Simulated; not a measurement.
# TmSi2: single point with PBE

The system is TmSi2.

```
Tm Si
1.0
     3.76000    0.00000    0.00000
    -1.88000    3.25626    0.00000
     0.00000    0.00000    4.07000
Tm Si
1 2
Direct
  0.00143 0.99219 0.99253
  0.67134 0.33083 0.50360
  0.35156 0.68170 0.50734
```

The cell isn't the ideal one: atoms moved at random, drawn with an rms of 0.05 Å.

| Quantity | Value |
| --- | --- |
| Program | unnamed code |
| Task | single point |
| Functional | PBE |
| Potentials or basis | built-in PAW |
| Cutoff | 420 eV (not typed: the program's choice for these potentials) |
| k mesh | 8 × 8 × 7 |
| Occupations | fermi-dirac, width 0.05 eV |
| Spin | collinear spin, ferromagnetic start |
| Starting moments | [2.0, 0.0, 0.0] μB |

```
Pressure               : 17.3 GPa
Band gap on the k mesh : none (metal or under the smearing width)
Net moment             : 1.07 μB per cell
Absolute moment        : 1.33 μB per cell
Site moments           : Tm +1.19; Si -0.01 μB
```

Stress tensor (GPa, compression positive):
```
21.22 -1.05  0.04
-1.05 28.76  0.14
 0.04  0.14  1.89
```

Levels at points of the mesh, in eV from the Fermi level:
Spin up:
```tsv
k point	band 13	band 14	band 15	band 16	band 17	band 18	band 19	band 20
(0.00, 0.00, 0.00)	-1.22	-1.19	-1.19	-1.06	1.01	1.50	1.90	3.95
(0.00, -0.50, 0.00)	-1.15	-1.12	-1.12	-0.93	0.82	2.23	2.72	3.55
(-0.50, 0.00, 0.00)	-1.15	-1.13	-1.12	-0.95	1.15	2.27	2.87	3.45
(-0.50, -0.50, 0.00)	-1.15	-1.12	-1.12	-0.95	1.04	2.28	2.82	3.48
```
Spin down:
```csv
k point,band 12,band 13,band 14,band 15,band 16,band 17,band 18,band 19
"(0.00, 0.00, 0.00)",-0.54,-0.52,-0.31,-0.30,0.15,1.26,1.54,1.91
"(0.00, -0.50, 0.00)",-0.55,-0.34,-0.23,-0.01,0.02,1.05,2.24,2.73
"(-0.50, 0.00, 0.00)",-0.54,-0.37,-0.22,0.00,0.01,1.31,2.28,2.89
"(-0.50, -0.50, 0.00)",-0.54,-0.36,-0.22,-0.01,0.01,1.22,2.29,2.84
```

Run time: 79 s on 2 threads of Arm Neoverse V1 (shared host), peak memory 0.63 GiB.

Caveat: the magnetic or orbital state may not be the lowest; spin-orbit coupling is left out, which moves the levels of the heavy elements; without U or exact exchange the f levels are misplaced, which can shift volumes. The state reached can hang on the start; a lower one may exist.
